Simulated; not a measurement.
Crystal: EuOsO3.

```xyz
5
Lattice="3.9887 0.0000 0.0000 0.0000 3.9887 0.0000 0.0000 0.0000 3.9887" Properties=species:S:1:pos:R:3 pbc="T T T"
Os    0.0000    0.0000    0.0000
Eu    1.9944    1.9944    1.9944
O     1.9944    0.0000    0.0000
O     0.0000    1.9944    0.0000
O     0.0000    0.0000    1.9944
```

The cell comes from a database or a generator and needn't be the stable form of this composition.

- Program: an electronic-structure code
- Task: single point
- Functional: PBE
- Potentials or basis: built-in PAW
- Cutoff: 420 eV (not typed: the program's choice for these potentials)
- k mesh: 7 × 7 × 7
- Occupations: fermi-dirac, width 0.05 eV
- Spin: collinear spin, ferromagnetic start
- Starting moments: [1.0, 7.0, 0.0, 0.0, 0.0] μB

On this cell: pressure -1.7 GPa; largest force zero by symmetry; net moment 5.73 μB per cell; site moments Os -0.50; Eu +6.67; O -0.11 μB; band gap on the k mesh none (metal or under the smearing width).

The same run follows on a disturbed copy (atoms moved at random, drawn with an rms of 0.05 Å):

```
Os Eu O
1.0
     3.98875    0.00000    0.00000
     0.00000    3.98875    0.00000
     0.00000    0.00000    3.98875
Os Eu O
1 1 3
Direct
  0.99855 0.99740 0.00025
  0.51730 0.49351 0.49140
  0.49317 0.99437 0.99939
  0.00083 0.51020 0.01561
  0.99678 0.00867 0.50717
```

Task: What changes?

Result: The energy (extrapolated to zero smearing) moves by +7.0 meV/atom; pressure -1.1 GPa; largest force 1.079 eV/Å; net moment 5.72 μB per cell; site moments Os -0.48; Eu +6.64; O -0.11 μB; band gap on the k mesh none (metal or under the smearing width).

Forces on the atoms (eV/Å):
```
Os  -0.240  0.945  0.461
Eu  -0.025 -0.032 -0.037
O    0.426  0.061  0.040
O   -0.081 -1.028  0.031
O   -0.080  0.054 -0.495
```

Stress tensor (GPa, compression positive):
```
-1.39 -0.03 -0.10
-0.03 -0.62 -0.20
-0.10 -0.20 -1.20
```

Caveats: a cell with one magnetic atom can't hold antiferromagnetic order, which such compounds often take; without U or exact exchange the f levels are misplaced, which can shift volumes; the starting moments weren't kept.

Timing: of two timed runs behind this (PBE single point; inputs of 5 atoms), the shorter needed 10 s of wall time and the longer 2.3 min, on 2 threads of Arm Neoverse V2. Launch command: `dft run input.yaml --threads 2 --pin off --max-ram 5120MiB --backend cpu --events-out ev --progress --plain --runs-dir out`. The hosts were shared, and the program was a development build.
